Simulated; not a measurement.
YHg2: convergence with ecutfock ratio

YHg2:

```
CELL_PARAMETERS angstrom
4.77100 0.00000 0.00000
-2.38550 4.13181 0.00000
0.00000 0.00000 3.53600
ATOMIC_POSITIONS crystal
Hg 0.66667 0.33333 0.50000
Hg 0.33333 0.66667 0.50000
Y 0.00000 0.00000 0.00000
```

| Item | Value |
| --- | --- |
| Program | unnamed code |
| Task | convergence study |
| Functional | HSE06 |
| Potentials or basis | built-in PAW |
| Cutoff | 420 eV |
| Density cutoff | 1680 eV |
| k mesh | 4 × 4 × 4 |
| Occupations | fermi-dirac, width 0.05 eV |
| Spin | no spin polarisation |

These are the settings of the first run; the series varies ecutfock ratio, with any setting tied to it.

Hardware: 2 threads of Arm Neoverse V1, on a shared host.

```
ecutfock ratio  energy less the tightest run, at zero smearing (meV/atom)  SCF cycles  CPU time (s)  peak memory (GiB)
             1                                                      42.95          22            34               0.91
             2                                                      -0.06          22            38                  1
             3                                                       0.00          22            43                1.1
             4                                                       0.00          22            43                1.1
```

Against the tightest run, the energy stays within 1 meV/atom from 2 on. The tightest run that finished is the yardstick and may itself not be fully converged.

Caveat, for the tightest run too: the k mesh is coarse (spacing up to 0.44 Å⁻¹), so the values aren't converged, least of all with exact exchange. Spin-orbit coupling is left out, which matters for the levels of Hg.
